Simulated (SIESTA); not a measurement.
The system is CrAuS2.

```
Au Cr S
1.0
     1.77062    1.02227    7.10803
    -1.77062    1.02227    7.10803
     0.00000   -2.04454    7.10803
Au Cr S
1 1 2
Direct
  0.00000 0.00000 0.00000
  0.50000 0.50000 0.50000
  0.10768 0.10768 0.10768
  0.89232 0.89232 0.89232
```

The cell comes from a database or a generator and needn't be the stable form of this composition.

```yaml
Program: SIESTA 5.4.2
Task: single point
Functional: PBE
Potentials_or_basis: PseudoDojo 0.4 standard (PBE files)
Basis: DZP (energy shift 0.003 Ry; two zetas on semicore shells)
Grid_cutoff: 800 Ry
Energy_shift: 0.003 Ry
k_mesh: 9 × 9 × 9
Occupations: fermi-dirac, width 0.05 eV
Spin: collinear spin, ferromagnetic start
Starting_moments: "[0.0, 3.0, 0.0, 0.0] μB"
```

On this cell: pressure 1.0 GPa; largest force 0.454 eV/Å; net moment 3.00 μB per cell; site moments Au +0.01; Cr +3.18; S -0.10 μB; band gap on the k mesh 0.69 eV, indirect (least direct gap 1.29 eV).

The same run follows on a disturbed copy (atoms moved at random, drawn with an rms of 0.05 Å):

```xyz
4
Lattice="1.7706 1.0223 7.1080 -1.7706 1.0223 7.1080 0.0000 -2.0445 7.1080" Properties=species:S:1:pos:R:3 pbc="T T T"
Au    0.0091   -0.0337   -0.0590
Cr    0.0116    0.0273   10.6688
S    -0.0040   -0.0212    2.3210
S     0.0058    0.0310   19.0444
```

Problem. What does the disturbed cell give?

Solution. The energy moves by +16.5 meV/atom; pressure 1.5 GPa; largest force 1.524 eV/Å; net moment 3.00 μB per cell; site moments Au +0.01; Cr +3.18; S -0.09, -0.10 μB; band gap on the k mesh 0.64 eV, indirect (least direct gap 1.23 eV).

Forces on the atoms (eV/Å):
```
Au  -0.020  0.018  1.524
Cr  -0.133 -0.221  0.156
S    0.119  0.264 -0.338
S    0.034 -0.062 -1.341
```

Stress tensor (GPa, compression positive):
```
 0.14  0.11 -0.19
 0.11 -0.85 -1.05
-0.19 -1.05  5.22
```

Caveats: short orbitals over semicore shells can move pressures by several GPa; spin-orbit coupling is left out, which moves the levels of the heavy elements; an odd mesh through Γ misses points on the zone boundary, where band edges often lie; the basis of atomic orbitals isn't converged, which shifts pressures, moduli and gaps; a cell with one magnetic atom can't hold antiferromagnetic order, which such compounds often take.

Timing: two timed runs behind this (PBE single point; inputs of 4 atoms) needed 14 min of wall time each, on one thread of Arm Neoverse V1. Launch command of the longer: `siesta CrAuS2.fdf > CrAuS2.out 2>&1`. The hosts were shared with other jobs, which can slow a run.
